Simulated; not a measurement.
# GaH7OSi: a spread of methods and bases

How do the results and run time of GaH7OSi respond when the settings are drawn wide?

Program: an electronic-structure code, Gaussian basis. Level of theory: the settings change from run to run. These are calculated values, not measurements.

## Step 1: The molecule

The structure was relaxed beforehand with PBE0-D4 in a triple-zeta def2 set.

SMILES `[SiH3][OH+][GaH3-]`, 10 atoms, charge 0, spin multiplicity 1.

Atoms are counted from 1 here; the program's logs count them from 0.

Bond lengths: Si1–O2 1.686 Å, Si1–H4 1.485 Å, Si1–H5 1.480 Å, Si1–H6 1.475 Å, O2–Ga3 2.176 Å, O2–H7 0.960 Å, Ga3–H8 1.571 Å, Ga3–H9 1.583 Å, Ga3–H10 1.578 Å. Angles: O2–Si1–H4 106.7°, O2–Si1–H5 110.5°, O2–Si1–H6 105.9°, H4–Si1–H5 110.0°, H4–Si1–H6 111.6°, H5–Si1–H6 112.0°, Si1–O2–Ga3 118.1°, Si1–O2–H7 117.7°, Ga3–O2–H7 112.1°, O2–Ga3–H8 100.1°, O2–Ga3–H9 92.2°, O2–Ga3–H10 95.6°, H8–Ga3–H9 118.9°, H8–Ga3–H10 119.6°, H9–Ga3–H10 118.3°.

## Step 2: RPBE/aug-cc-pVDZ

This run has D4 dispersion.

Input file in.yaml:

```yaml
crystal:
  periodic: [false, false, false]
  atoms:
    - {symbol: Si, position_ang: [-0.484692, 0.680133, -1.289315]}
    - {symbol: O, position_ang: [-0.772191, -0.233739, 0.097528]}
    - {symbol: Ga, position_ang: [0.882117, -0.550978, 1.475179]}
    - {symbol: H, position_ang: [-1.767064, 0.739986, -2.034953]}
    - {symbol: H, position_ang: [0.556036, 0.040651, -2.124897]}
    - {symbol: H, position_ang: [-0.069647, 2.013209, -0.814499]}
    - {symbol: H, position_ang: [-1.323937, -1.014801, 0.010141]}
    - {symbol: H, position_ang: [0.306577, 0.146588, 2.760318]}
    - {symbol: H, position_ang: [1.885630, 0.253474, 0.552580]}
    - {symbol: H, position_ang: [0.870270, -2.125624, 1.370919]}
basis:
  gaussian: {orbitals: aug-cc-pVDZ}
hamiltonian: {xc: {name: RPBE}, dispersion: d4}
output: {forces: true}
```

Started as:

```bash
$ dft run in.yaml --threads 2 --pin off --events-out ev --progress --plain --max-ram 32768MiB --backend cpu
```

The log of the run (excerpt; [...] marks lines left out):

```text
Functional definition: RPBE
  name "RPBE"
  cite "Hammer, Hansen & Nørskov, Phys. Rev. B 59, 7413 (1999) doi:10.1103/PhysRevB.59.7413"
  cite "Perdew, Burke & Ernzerhof, Phys. Rev. Lett. 77, 3865 (1996) doi:10.1103/PhysRevLett.77.3865"
[...]
1406 factors; their error is unknown
[...]
mean field -62413.02985791 eV, -2293.6365422073 hartree, gradient 2.2e-5 eV, S^2 0.000000; 0 other end points of the search recorded, 0 dependent functions left out
[...]
reference -62413.02995018 eV, -2293.6365455981 hartree; 30, 30 occupied and 119, 119 virtual orbitals, 1406 factors
Total energy: -62413.69098587 eV, -2293.6608382113 hartree
Atom 0 at    -0.484692     0.680133    -1.289315 Å, force     0.247474     0.730325    -1.184686 eV/Å
Atom 1 at    -0.772191    -0.233739     0.097528 Å, force    -0.251606    -0.398161     1.314275 eV/Å
Atom 2 at     0.882117    -0.550978     1.475179 Å, force     0.250199    -0.041671     0.169160 eV/Å
Atom 3 at    -1.767064     0.739986    -2.034953 Å, force    -0.351134     0.020500    -0.195460 eV/Å
Atom 4 at     0.556036     0.040651    -2.124897 Å, force     0.293756    -0.169679    -0.217161 eV/Å
Atom 5 at    -0.069647     2.013209    -0.814499 Å, force     0.112112     0.341210     0.147993 eV/Å
Atom 6 at    -1.323937    -1.014801     0.010141 Å, force    -0.318579    -0.473605    -0.062808 eV/Å
Atom 7 at     0.306577     0.146588     2.760318 Å, force    -0.085613     0.091934     0.153482 eV/Å
Atom 8 at     1.885630     0.253474     0.552580 Å, force     0.112448     0.094311    -0.108156 eV/Å
Atom 9 at     0.870270    -2.125624     1.370919 Å, force    -0.009056    -0.195163    -0.016639 eV/Å
Dipole moment:    -0.476752     0.007518    -0.539260 e Å
```

Wall time 3.8 s (2 threads of AMD EPYC 7R13, shared host).

Largest force 1.414 eV/Å, dipole 3.46 D.

## Step 3: r2SCAN50/def2-TZVP

Set apart from the defaults: D3(BJ) with three-body dispersion.

Changes to in.yaml since step 2:

```diff
@@ -14,4 +14,4 @@
 basis:
-  gaussian: {orbitals: aug-cc-pVDZ}
-hamiltonian: {xc: {name: RPBE}, dispersion: d4}
+  gaussian: {orbitals: def2-TZVP}
+hamiltonian: {xc: {name: r2SCAN50}, dispersion: d3bjatm}
 output: {forces: true}
```

Launched as before.

The log of the run (excerpt; [...] marks lines left out):

```text
Functional definition: r2SCAN50
  name "r2SCAN50"
  cite "Bursch, Neugebauer, Ehlert & Grimme, J. Chem. Phys. 156, 134105 (2022) doi:10.1063/5.0086040"
  cite "Furness, Kaplan, Ning, Perdew & Sun, J. Phys. Chem. Lett. 11, 8208 (2020) doi:10.1021/acs.jpclett.0c02405"
  cite "Furness, Kaplan, Ning, Perdew & Sun, J. Phys. Chem. Lett. 11, 9248 (2020) doi:10.1021/acs.jpclett.0c03077"
  parent r2scan
[...]
1216 factors; their error is unknown
[...]
mean field -62414.24962294 eV, -2293.6813677450 hartree, gradient 4.7e-5 eV, S^2 0.000000; 0 other end points of the search recorded, 0 dependent functions left out
[...]
reference -62414.24963178 eV, -2293.6813680702 hartree; 30, 30 occupied and 128, 128 virtual orbitals, 1216 factors
Total energy: -62414.31597015 eV, -2293.6838059602 hartree
Atom 0 at    -0.484692     0.680133    -1.289315 Å, force    -0.065141    -0.125725     0.253816 eV/Å
Atom 1 at    -0.772191    -0.233739     0.097528 Å, force    -0.086264    -0.233995    -0.399976 eV/Å
Atom 2 at     0.882117    -0.550978     1.475179 Å, force    -0.107983     0.027997    -0.085655 eV/Å
Atom 3 at    -1.767064     0.739986    -2.034953 Å, force     0.212769    -0.015757     0.125493 eV/Å
Atom 4 at     0.556036     0.040651    -2.124897 Å, force    -0.178955     0.095602     0.152465 eV/Å
Atom 5 at    -0.069647     2.013209    -0.814499 Å, force    -0.068301    -0.222887    -0.083504 eV/Å
Atom 6 at    -1.323937    -1.014801     0.010141 Å, force     0.323049     0.473236     0.057396 eV/Å
Atom 7 at     0.306577     0.146588     2.760318 Å, force     0.066855    -0.077283    -0.131204 eV/Å
Atom 8 at     1.885630     0.253474     0.552580 Å, force    -0.099349    -0.082188     0.095554 eV/Å
Atom 9 at     0.870270    -2.125624     1.370919 Å, force     0.003320     0.160999     0.015615 eV/Å
Dipole moment:    -0.499881    -0.010339    -0.563941 e Å
```

It took 6 s on 2 threads of AMD EPYC 7R13, shared host; peak memory 0.44 GiB.

Largest force 0.576 eV/Å, dipole 3.62 D.

## Step 4: wB97X-V/def2-TZVP

Options: atoms shaken by 0.08 Å.

Input file in.yaml:

```yaml
crystal:
  periodic: [false, false, false]
  atoms:
    - {symbol: Si, position_ang: [-0.530917, 0.594217, -1.205449]}
    - {symbol: O, position_ang: [-0.756647, -0.412686, 0.152284]}
    - {symbol: Ga, position_ang: [0.844325, -0.544088, 1.543380]}
    - {symbol: H, position_ang: [-1.705756, 0.658738, -2.045690]}
    - {symbol: H, position_ang: [0.537301, 0.133369, -2.131142]}
    - {symbol: H, position_ang: [-0.047601, 2.058354, -0.759265]}
    - {symbol: H, position_ang: [-1.451552, -0.985772, 0.029001]}
    - {symbol: H, position_ang: [0.387670, 0.101674, 2.707595]}
    - {symbol: H, position_ang: [1.841703, 0.313936, 0.532635]}
    - {symbol: H, position_ang: [0.903015, -2.072298, 1.355017]}
basis:
  gaussian: {orbitals: def2-TZVP}
hamiltonian: {xc: {name: wB97X-V}}
```

Same command.

The log of the run (excerpt; [...] marks lines left out):

```text
Functional definition: wB97X-V
  name "wB97X-V"
  cite "Mardirossian & Head-Gordon, Phys. Chem. Chem. Phys. 16, 9904 (2014) doi:10.1039/C3CP54374A"
  cite "Becke, J. Chem. Phys. 107, 8554 (1997) doi:10.1063/1.475007"
  cite "Vydrov & Van Voorhis, J. Chem. Phys. 133, 244103 (2010) doi:10.1063/1.3521275"
[...]
      + integral(e_c_pw_opposite_spin*poly(b97_u_opposite, cos0, cos1)) + vv10(b, c)
1114 factors; their error is unknown
307 factors; integrals over basis functions are off by at most 1.2e-5 eV
[...]
mean field -62411.02647753 eV, -2293.5629193361 hartree, gradient 1.4e-5 eV, S^2 0.000000; 0 other end points of the search recorded, 0 dependent functions left out
reference -62411.02647513 eV, -2293.5629192477 hartree; 30, 30 occupied and 128, 128 virtual orbitals, 1114 factors
Total energy: -62411.02647513 eV, -2293.5629192477 hartree
```

Wall time 8 s (2 threads of AMD EPYC 7R13, shared host); peak memory 0.51 GiB.

## Step 5: wB97X/def2-TZVPD

Set apart from the defaults: multiplicity 3, restricted open-shell orbitals.

Input file in.yaml:

```yaml
crystal:
  periodic: [false, false, false]
  atoms:
    - {symbol: Si, position_ang: [-0.484692, 0.680133, -1.289315]}
    - {symbol: O, position_ang: [-0.772191, -0.233739, 0.097528]}
    - {symbol: Ga, position_ang: [0.882117, -0.550978, 1.475179]}
    - {symbol: H, position_ang: [-1.767064, 0.739986, -2.034953]}
    - {symbol: H, position_ang: [0.556036, 0.040651, -2.124897]}
    - {symbol: H, position_ang: [-0.069647, 2.013209, -0.814499]}
    - {symbol: H, position_ang: [-1.323937, -1.014801, 0.010141]}
    - {symbol: H, position_ang: [0.306577, 0.146588, 2.760318]}
    - {symbol: H, position_ang: [1.885630, 0.253474, 0.552580]}
    - {symbol: H, position_ang: [0.870270, -2.125624, 1.370919]}
basis:
  gaussian: {orbitals: def2-TZVPD}
magnetization: {spin_polarized: false, initial_magnetization: 2}
hamiltonian: {xc: {name: wB97X}}
```

The command is unchanged.

The log of the run (excerpt; [...] marks lines left out):

```text
Functional definition: wB97X
  name "wB97X"
  cite "Chai & Head-Gordon, J. Chem. Phys. 128, 084106 (2008) doi:10.1063/1.2834918"
  cite "Becke, J. Chem. Phys. 107, 8554 (1997) doi:10.1063/1.475007"
[...]
  # The coefficients of nought are those of the uniform gas.
[...]
      + exact_x_lr(omega)
[...]
      + integral(e_c_pw_opposite_spin*poly(b97_u_opposite, 1, cos1, cos2, cos3, cos4))
1235 factors; their error is unknown
468 factors; integrals over basis functions are off by at most 6.2e-6 eV
[...]
mean field -62412.80675179 eV, -2293.6283432084 hartree, gradient 4.0e-6 eV, S^2 2.000000; 11 other end points of the search recorded, 0 dependent functions left out
reference -62412.80673463 eV, -2293.6283425778 hartree; 31, 29 occupied and 169, 171 virtual orbitals, 1235 factors
Total energy: -62412.80673463 eV, -2293.6283425778 hartree
```

Run time: 2 min. Hardware: 2 threads of AMD EPYC 7R13, shared host; peak memory 1.3 GiB.

## Step 6: HSE06/x2c-TZVPPall

Set apart from the defaults: a grid of angular degree 11, D3(BJ) dispersion, high accuracy.

Changes to in.yaml since step 5:

```diff
@@ -14,4 +14,5 @@
 basis:
-  gaussian: {orbitals: def2-TZVPD}
-magnetization: {spin_polarized: false, initial_magnetization: 2}
-hamiltonian: {xc: {name: wB97X}}
+  gaussian: {orbitals: x2c-TZVPPall, final_grid: {core_spheres: 5, valence_spheres: 4, degree: 11}}
+hamiltonian: {xc: {name: HSE06}, dispersion: d3bj}
+accuracy: high
+output: {forces: true}
```

Same command.

The log of the run (excerpt; [...] marks lines left out):

```text
Functional definition: HSE06
  name "HSE06"
  cite "Heyd, Scuseria & Ernzerhof, J. Chem. Phys. 118, 8207 (2003) doi:10.1063/1.1564060"
  cite "Krukau, Vydrov, Izmaylov & Scuseria, J. Chem. Phys. 125, 224106 (2006) doi:10.1063/1.2404663"
  cite "Heyd & Scuseria, J. Chem. Phys. 120, 7274 (2004) doi:10.1063/1.1668634"
  cite "Ernzerhof & Perdew, J. Chem. Phys. 109, 3313 (1998) doi:10.1063/1.476928"
  cite "Perdew, Burke & Ernzerhof, Phys. Rev. Lett. 77, 3865 (1996) doi:10.1103/PhysRevLett.77.3865"
  parent pbe
[...]
  # The whole range is PBE's own exchange, as in plane waves. The composition of these papers is wPBEh.
[...]
3832 factors; integrals over basis functions are off by at most 1.5e-8 eV
118 factors; integrals over basis functions are off by at most 1.3e-9 eV
[...]
Relativity: scalar
Atom 0 at    -0.484692     0.680133    -1.289315 Å, force     0.042070     0.016803     0.101191 eV/Å
Atom 1 at    -0.772191    -0.233739     0.097528 Å, force    -0.090588    -0.018538    -0.173112 eV/Å
Atom 2 at     0.882117    -0.550978     1.475179 Å, force     0.219660     0.020864     0.084122 eV/Å
Atom 3 at    -1.767064     0.739986    -2.034953 Å, force     0.004283     0.016544    -0.025627 eV/Å
Atom 4 at     0.556036     0.040651    -2.124897 Å, force    -0.032653    -0.013643     0.003678 eV/Å
Atom 5 at    -0.069647     2.013209    -0.814499 Å, force     0.020025    -0.027731     0.018168 eV/Å
Atom 6 at    -1.323937    -1.014801     0.010141 Å, force    -0.071550     0.006997     0.020006 eV/Å
Atom 7 at     0.306577     0.146588     2.760318 Å, force     0.028120    -0.080476    -0.162599 eV/Å
Atom 8 at     1.885630     0.253474     0.552580 Å, force    -0.154407    -0.089260     0.098095 eV/Å
Atom 9 at     0.870270    -2.125624     1.370919 Å, force     0.035040     0.168440     0.036077 eV/Å
Dipole moment:    -0.486960    -0.004498    -0.544648 e Å
```

Wall time 23 s (2 threads of AMD EPYC 7R13, shared host); peak memory 1.4 GiB.

Largest force 0.236 eV/Å, dipole 3.51 D.

(Continued in part 2 of 2.)
